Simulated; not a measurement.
Program: an electronic-structure code.

Input:

```yaml
crystal:
  lattice:
    - [6.162, 0.0, 0.0]
    - [-3.081, 5.336449, 0.0]
    - [0.0, 0.0, 17.437342]
  atoms:
    - { symbol: Al, position: [0.1666667, 0.3333333, 0.0573482] }
    - { symbol: Al, position: [0.31997149, 0.16050872, 0.20232452] }
    - { symbol: "N", position: [0.16558047, 0.33420428, 0.16654527] }
    - { symbol: "N", position: [0.11932402, 0.07642794, 0.30408503] }
    - { symbol: Al, position: [0.1666667, 0.8333333, 0.0573482] }
    - { symbol: Al, position: [0.32262526, 0.66260063, 0.20132991] }
    - { symbol: "N", position: [0.16762923, 0.83482233, 0.1653576] }
    - { symbol: "N", position: [0.13997935, 0.59829288, 0.30332453] }
    - { symbol: Al, position: [0.6666667, 0.3333333, 0.0573482] }
    - { symbol: Al, position: [0.84012988, 0.16879553, 0.20795899] }
    - { symbol: "N", position: [0.66285123, 0.33044949, 0.18214918] }
    - { symbol: "N", position: [0.96574052, 0.13933917, 0.31320643] }
    - { symbol: Al, position: [0.6666667, 0.8333333, 0.0573482] }
    - { symbol: Al, position: [0.84308735, 0.67109619, 0.20775419] }
    - { symbol: "N", position: [0.66419505, 0.83004871, 0.18018683] }
    - { symbol: "N", position: [0.98042883, 0.65224251, 0.31347352] }
    - { symbol: Ge, position: [0.54081304, 0.45039893, 0.51869214] }
    - { symbol: H, position: [0.30025053, 0.44680565, 0.49364027] }
    - { symbol: H, position: [0.54680525, 0.22461222, 0.48393181] }
    - { symbol: H, position: [0.77037291, 0.69403065, 0.49165477] }
    - { symbol: H, position: [0.54503484, 0.43487491, 0.60661621] }
basis:
  ecutwfc: 420.0
kpoints:
  mp_grid: { grid: [2, 2, 1] }
hamiltonian:
  xc: pbe
  pseudopotentials: { kind: paw, paw: { folder: soft_1 } }
scf:
  occupations: { method: gaussian, width: 0.05 }
  lower_state_search: "off"
  max_iter: 59
neb:
  images: 3
  f_tol: 0.05
  max_iterations: 8
  order_check: false
  constraints: [{ sites: [0, 4, 8, 12] }]
  final_atoms:
    - { symbol: Al, position: [0.1666667, 0.3333333, 0.0573482] }
    - { symbol: Al, position: [0.31997149, 0.16050872, 0.20232452] }
    - { symbol: "N", position: [0.16558047, 0.33420428, 0.16654527] }
    - { symbol: "N", position: [0.11932402, 0.07642794, 0.30408503] }
    - { symbol: Al, position: [0.1666667, 0.8333333, 0.0573482] }
    - { symbol: Al, position: [0.32262526, 0.66260063, 0.20132991] }
    - { symbol: "N", position: [0.16762923, 0.83482233, 0.1653576] }
    - { symbol: "N", position: [0.13997935, 0.59829288, 0.30332453] }
    - { symbol: Al, position: [0.6666667, 0.3333333, 0.0573482] }
    - { symbol: Al, position: [0.84012988, 0.16879553, 0.20795899] }
    - { symbol: "N", position: [0.66285123, 0.33044949, 0.18214918] }
    - { symbol: "N", position: [0.96574052, 0.13933917, 0.31320643] }
    - { symbol: Al, position: [0.6666667, 0.8333333, 0.0573482] }
    - { symbol: Al, position: [0.84308735, 0.67109619, 0.20775419] }
    - { symbol: "N", position: [0.66419505, 0.83004871, 0.18018683] }
    - { symbol: "N", position: [0.98042883, 0.65224251, 0.31347352] }
    - { symbol: Ge, position: [0.54081304, 0.45039893, 0.51869214] }
    - { symbol: H, position: [0.30025053, 0.44680565, 0.49364027] }
    - { symbol: H, position: [0.54680525, 0.22461222, 0.48393181] }
    - { symbol: H, position: [0.77037291, 0.69403065, 0.49165477] }
    - { symbol: H, position: [0.54503484, 0.43487491, 0.60661621] }
```

Run as:

```bash
$ dft run input.yaml --threads 1 --pin off --max-ram 3072MiB --backend cpu --events-out ev --progress --plain --runs-dir out
```

Question: What happens when this is run?

Answer: The input was rejected before any iteration.

```
Error: invalid value for `neb.final_atoms`: is identical to crystal.atoms — the two endpoints must differ for a path to exist
```

Timing: the PBE path search behind this (21 atoms in its input) lasted 0.05 s of wall time on one thread of Intel Xeon at 2.5 GHz (Skylake/Cascade Lake). The host was shared with other jobs. The program was a development build.
